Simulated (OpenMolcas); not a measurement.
**Th³⁺ among point charges: CASSCF levels and susceptibility**

Aim: the splitting of the states of Th³⁺ in the field of 6 point charges, its lowest levels with spin-orbit coupling and its magnetic susceptibility.

The numbers are computed with OpenMolcas 26.06 (state-averaged CASSCF, spin-orbit coupling by RASSI with atomic mean-field integrals), except any that are marked as measured or tabulated.

1 further run of the same task is left out (it didn't finish).

## 1. The atom as given

```
Species                           : Th³⁺ (thorium, Z = 90, 87 electrons)
Basis                             : ANO-RCC-VTZP [9s8p6d4f2g1h], 120 functions
Scalar Hamiltonian                : DKH2, point nucleus
Inactive shells                   : 1s 2s 2p 3s 3p 3d 4s 4p 4d 4f 5s 5p 5d 6s 6p
Active space                      : 1 electron in 7 orbitals (5f)
Some configurations of this space : 5f
Orbitals                          : optimised for the highest spin of each parity, averaged over all roots
```

Outer shells as boxes (Hund's rule):

5f
```
5f [↑ ][  ][  ][  ][  ][  ][  ]
```

The ion sits among 6 point charges of -1 e arranged as a trigonal prism (D3h), 3.28 Å from the ion, with a polar angle of 57.4° against the regular 49.1°. The active orbitals were held to one l.

Each step is its own input file, run in one work folder so that later steps find the files of earlier ones. Labels, J, g values, rates, χT and fits are worked out afterwards by a script from the matrices that RASSI stores.

## 2. GATEWAY and SEWARD: basis and integrals

a.inp reads:

```
&GATEWAY
Coord
1

Th 0.0 0.0 0.0
Basis=ANO-RCC-VTZP
Group=NoSym
NoMove
AngMom=0.0 0.0 0.0
AMFI
XField
6 Angstrom 0
2.764693 0.000000 1.764901 -1.000000
-1.382346 2.394294 1.764901 -1.000000
-1.382346 -2.394294 1.764901 -1.000000
2.764693 0.000000 -1.764901 -1.000000
-1.382346 2.394294 -1.764901 -1.000000
-1.382346 -2.394294 -1.764901 -1.000000
&SEWARD
```

Run with:

```
$ OMP_NUM_THREADS=1 MOLCAS_MEM=2252 MOLCAS_PROJECT=a pymolcas a.inp > a.log
```

What it wrote:

```text
Basis set label: TH.ANO-RCC...9S8P6D4F2G1H.

      Electronic valence basis set:
      ------------------
      Associated Effective Charge  90.000000 au
      Associated Actual Charge     90.000000 au
      Nuclear Model: Point charge

      Shell  nPrim  nBasis  Cartesian Spherical Contaminant
         s      27       9        X
         p      24       8        X
         d      18       6                 X
         f      14       4                 X
         g       6       2                 X
         h       3       1                 X
                  Relativistic Douglas-Kroll-Hess integrals:
                    - DKH order of Hamiltonian: 2
                    - DKH order of Properties : 0
                  Atomic mean-field integrals
```

## 3. CASSCF: doublets, 7 roots

a.inp reads:

```
&RASSCF
FileOrb=start.orb
Symmetry=1
Spin=2
nActEl=1 0 0
Inactive=43
Ras2=7
CIRoot=7 7 1
SDav=7
CIMx=300
Iter=120 100
PrWF=0.3
OrbListing=Nothing
MaxOrb=0
SupSym
1
28 24 25 26 27 28 29 30 44 45 46 47 48 49 50 78 79 80 81 82 83 84 85 86
87 88 89 90 91
>>> COPY $Project.JobIph JOB001
```

start.orb holds the contracted functions of the basis, ordered by shell, or the orbitals of the step before.

What it wrote:

```text
Wave function specifications:
      -----------------------------

      Number of closed shell electrons          86
      Number of electrons in active shells       1
      Max number of holes in RAS1 space          0
      Max nr of electrons in RAS3 space          0
      Number of inactive orbitals               43
      Number of active orbitals                  7
      Number of secondary orbitals              70
      Spin quantum number                      0.5
      State symmetry                             1
Orbital specifications:
      -----------------------

      Symmetry species                           1
                                                 a
      Frozen orbitals                            0
      Inactive orbitals                         43
      Active orbitals                            7
      RAS1 orbitals                              0
      RAS2 orbitals                              7
      RAS3 orbitals                              0
      Secondary orbitals                        70
      Deleted orbitals                           0
      Number of basis functions                120
      Number of CSFs                             7
      Number of root(s) required                 7
      Iter CI   SX   CI       RASSCF       Energy    max ROT     max BLB   max BLB  Level Ln srch  Step   QN
          iter iter root      energy       change     param      element    value   shift minimum  type update
 Nr of preliminary CI iterations:   1
      Total energies have been shifted. Add               -26000.00 au
        1   1    8    0  -422.03530120    0.00E+00  -2.55E-01*  42  55 1  6.22E-02*  0.00   0.00    SX    NO
        2   1    8    0  -422.12065891   -8.54E-02*  1.03E-02   40  53 1 -4.79E-02*  0.00   0.00    SX    NO
        3   1    8    0  -422.12417410   -3.52E-03* -1.35E-02   37  70 1 -1.52E-02*  0.00   0.00    SX    NO
        4   1    8    0  -422.12461343   -4.39E-04* -4.49E-03   40  53 1 -6.75E-03*  0.00   0.00    SX    NO
        5   1    7    0  -422.12469800   -8.46E-05* -1.64E-03   37  70 1 -3.15E-03*  0.00   0.69    QN   YES
        6   1    5    0  -422.12472053   -2.25E-05* -7.10E-05   41  67 1  9.36E-05   0.00   1.02    QN   YES
        7   1    5    0  -422.12472056   -2.96E-08* -1.76E-05   41  67 1  3.13E-05   0.00   1.25    QN   YES
        8   1    4    0  -422.12472057   -1.98E-09  -2.07E-06   41  67 1  3.79E-06   0.00   1.06    QN   YES
      Convergence after  8 iterations
        9   1    4    0  -422.12472057   -7.64E-11  -2.07E-06   40  51 1  5.98E-07   0.00   1.06    QN   YES
      Natural orbitals and occupation numbers for root  1
      sym 1:  -0.000000  -0.000000   0.000000   0.000000   1.000000  -0.000000   0.000000
      Natural orbitals and occupation numbers for root  2
      sym 1:  -0.000000   0.000000   1.000000   0.000000   0.000000   0.000000   0.000000
      Natural orbitals and occupation numbers for root  3
      sym 1:   0.000000   1.000000   0.000000   0.000000   0.000000  -0.000000  -0.000000
::    RASSCF root number  1 Total energy: -26422.12914490
::    RASSCF root number  2 Total energy: -26422.12914489
::    RASSCF root number  3 Total energy: -26422.12837500
::    RASSCF root number  4 Total energy: -26422.12587974
::    RASSCF root number  5 Total energy: -26422.12126109
::    RASSCF root number  6 Total energy: -26422.11961917
::    RASSCF root number  7 Total energy: -26422.11961917
```

## 4. State interaction with spin-orbit coupling

a.inp reads:

```
&RASSI
NrOfJobIphs=1 7
1 2 3 4 5 6 7
IphNames
JOB001
EJob
SpinOrbit
DIPRint=1.0
SOCoupling=1000.0
Subsets=2
Property=9
'ANGMOM' 1 'ANGMOM' 2 'ANGMOM' 3 'MLTPL  1' 1 'MLTPL  1' 2 'MLTPL  1' 3
'AMFI' 1 'AMFI' 2 'AMFI' 3
SOProperty=3
'ANGMOM' 1 'ANGMOM' 2 'ANGMOM' 3
```

What it wrote:

```text
SPIN-FREE ENERGIES:
  (Shifted by EMIN (a.u.) =     -26422.1291448991)

 SF State       Relative EMIN(au)   Rel lowest level(eV)    D:o, cm**(-1)      L_eff

     1             0.0000000000        0.0000000000              0.0000         3.0
     2             0.0000000091        0.0000002487              0.0020         3.0
     3             0.0007698971        0.0209499680            168.9729         3.0
     4             0.0032651606        0.0888495451            716.6199         3.0
     5             0.0078838072        0.2145293239           1730.2957         3.0
     6             0.0095257288        0.2592082852           2090.6558         3.0
     7             0.0095257295        0.2592083047           2090.6560         3.0
     Dipole printing threshold changed to   1.00000000E+00

++ Dipole transition strengths (spin-free states):
   -----------------------------------------------
     for osc. strength at least  1.00000000E+00

  ( Max oscillator strength is only    9.3570879682071093E-037 )
--
Eigenvalues of complex Hamiltonian:
   -----------------------------------
  (Shifted by EMIN (a.u.) =     -26422.1291448991)

 SO State       Relative EMIN(au)   Rel lowest level(eV)    D:o, cm**(-1)     J-value

     1            -0.0066227993        0.0000000000              0.0000         2.5
     2            -0.0066227993        0.0000000000              0.0000         2.5
     3            -0.0019834072        0.1262442925           1018.2289         2.3
     4            -0.0019834072        0.1262442925           1018.2289         2.3
     5            -0.0013354022        0.1438774063           1160.4495         1.2
     6            -0.0013354022        0.1438774063           1160.4495         1.2
     7             0.0056540693        0.3340706133           2694.4612         3.5
     8             0.0056540693        0.3340706133           2694.4612         3.5
     9             0.0097973596        0.4468152883           3603.8083         3.1
    10             0.0097973596        0.4468152883           3603.8083         3.1
    11             0.0110565511        0.4810796325           3880.1689         1.5
    12             0.0110565511        0.4810796325           3880.1689         1.5
    13             0.0144039610        0.5721672976           4614.8405         2.6
    14             0.0144039610        0.5721672976           4614.8405         2.6
Weights of the five most important spin-orbit-free states for each spin-orbit state.

 SO State  Total energy (au)           Spin-free states, spin, and weights
 -------------------------------------------------------------------------------------------------------
    1        -0.006623       3 0.5  0.3978    1 0.5  0.3011    2 0.5  0.3011    6 0.5  0.0000    5 0.5  0.0000
    2        -0.006623       3 0.5  0.3978    1 0.5  0.3011    2 0.5  0.3011    6 0.5  0.0000    5 0.5  0.0000
    3        -0.001983       2 0.5  0.3420    1 0.5  0.3420    6 0.5  0.1580    7 0.5  0.1580    4 0.5  0.0000
    4        -0.001983       2 0.5  0.3420    1 0.5  0.3420    6 0.5  0.1580    7 0.5  0.1580    4 0.5  0.0000
    5        -0.001335       4 0.5  0.6305    5 0.5  0.2913    7 0.5  0.0391    6 0.5  0.0391    2 0.5  0.0000
    6        -0.001335       4 0.5  0.6305    5 0.5  0.2913    7 0.5  0.0391    6 0.5  0.0391    2 0.5  0.0000
    7         0.005654       3 0.5  0.6022    1 0.5  0.1989    2 0.5  0.1989    6 0.5  0.0000    7 0.5  0.0000
    8         0.005654       3 0.5  0.6022    1 0.5  0.1989    2 0.5  0.1989    6 0.5  0.0000    7 0.5  0.0000
    9         0.009797       6 0.5  0.3420    7 0.5  0.3420    2 0.5  0.1580    1 0.5  0.1580    3 0.5  0.0000
   10         0.009797       6 0.5  0.3420    7 0.5  0.3420    2 0.5  0.1580    1 0.5  0.1580    3 0.5  0.0000
   11         0.011057       5 0.5  0.5781    4 0.5  0.3628    7 0.5  0.0295    6 0.5  0.0295    1 0.5  0.0000
   12         0.011057       5 0.5  0.5781    4 0.5  0.3628    7 0.5  0.0295    6 0.5  0.0295    1 0.5  0.0000
```

Time for these steps: 9.5 s (1 thread of Intel Xeon Platinum 8375C at 2.90GHz (Ice Lake), shared host).

Spin-free states, with their symmetry labels:

| state | degeneracy | E (cm-1) | free-ion L (%) |
| --- | --- | --- | --- |
| 2E | 2 | 0 | F (100) |
| 2A2 | 1 | 169 | F (100) |
| 2A2 | 1 | 717 | F (100) |
| 2A1 | 1 | 1730 | F (100) |
| 2E | 2 | 2091 | F (100) |

With spin-orbit coupling:

```json
{"E (cm-1)": "0.0", "Degeneracy": "2", "Label": "E1/2", "2S+1": "2", "J": "2.50", "abs mJ (%)": "1/2 (100)", "g": "0.80 2.59 2.59"}
{"E (cm-1)": "1018", "Degeneracy": "2", "Label": "E3/2", "2S+1": "2", "J": "2.68", "abs mJ (%)": "3/2 (100)", "g": "0.00 0.00 3.37"}
{"E (cm-1)": "1160", "Degeneracy": "2", "Label": "E1/2", "2S+1": "2", "J": "2.55", "abs mJ (%)": "5/2 (97)", "g": "0.43 0.43 3.77"}
{"E (cm-1)": "2694", "Degeneracy": "2", "Label": "E1/2", "2S+1": "2", "J": "3.50", "abs mJ (%)": "1/2 (100)", "g": "1.20 4.60 4.60"}
{"E (cm-1)": "3604", "Degeneracy": "2", "Label": "E3/2", "2S+1": "2", "J": "3.36", "abs mJ (%)": "3/2 (100)", "g": "0.00 0.00 2.63"}
{"E (cm-1)": "3880", "Degeneracy": "2", "Label": "E1/2", "2S+1": "2", "J": "3.47", "abs mJ (%)": "7/2 (93)", "g": "0.72 0.72 7.03"}
{"E (cm-1)": "4615", "Degeneracy": "2", "Label": "E1/2", "2S+1": "2", "J": "3.50", "abs mJ (%)": "5/2 (96)", "g": "1.15 1.15 5.26"}
```

Labels of spin-orbit levels are those of the rotation subgroup (D3 for D3h). Principal g values are given for doublets only; a zero marks a field direction without first-order Zeeman splitting.

Powder χT (cm³ K/mol): 0.44 at 2 K, 0.44 at 5 K, 0.44 at 10 K, 0.45 at 20 K, 0.46 at 50 K, 0.48 at 100 K, 0.50 at 150 K, 0.52 at 200 K, 0.54 at 250 K, 0.56 at 300 K.

Stevens parameters of the J = 5/2 multiplet, 1160 cm⁻¹ wide (cm⁻¹): B20 = 5.695e+01, B40 = -2.255e+00.

Orbitals of the lowest block (energies include the constant potential of the surroundings):

| shell | space | energy (hartree) | mean occupation | ⟨r²⟩ (bohr²) |
| --- | --- | --- | --- | --- |
| 1s | inactive | -4040.8566 | 2.000 | 0.000249 |
| 2s | inactive | -756.5117 | 2.000 | 0.00409 |
| 2p | inactive | -638.9582 | 6.000 | 0.00360 |
| 3s | inactive | -192.5264 | 2.000 | 0.0266 |
| 3p | inactive | -159.0413 | 6.000 | 0.0281 |
| 3d | inactive | -126.5078 | 10.000 | 0.0237 |
| 4s | inactive | -49.8671 | 2.000 | 0.124 |
| 4p | inactive | -38.6721 | 6.000 | 0.142 |
| 4d | inactive | -26.2306 | 10.000 | 0.157 |
| 4f | inactive | -13.1044 | 14.000 | 0.160 |
| 5s | inactive | -11.2863 | 2.000 | 0.552 |
| 5p | inactive | -7.7496 | 6.000 | 0.690 |
| 5d | inactive | -3.5729 | 10.000 | 0.986 |
| 5f | RAS2 |  | 1.000 | 6.22 |
| 6s | inactive | -1.8147 | 2.000 | 2.75 |
| 6p | inactive | -0.8479 | 6.000 | 3.86 |

## 5. Outcome

```
                                            quantity                              value
                                              method                             CASSCF
                              spin-free ground state     2E, 2-fold in its orbital part
first state of the same spin within the active space                    2A2 at 169 cm⁻¹
                                        lowest level  2-fold E1/2, g = 0.80, 2.59, 2.59
                                          next level                        1018.2 cm⁻¹
                                         χT at 300 K                     0.56 cm³ K/mol
                           effective moment at 300 K                            2.11 μB
```

**Reading.** The spin-free ground state (2E) comes to 100 % from free-ion F terms and keeps the highest spin of the shell. Point charges carry no covalency, so the field is a model and not that of real ligands.
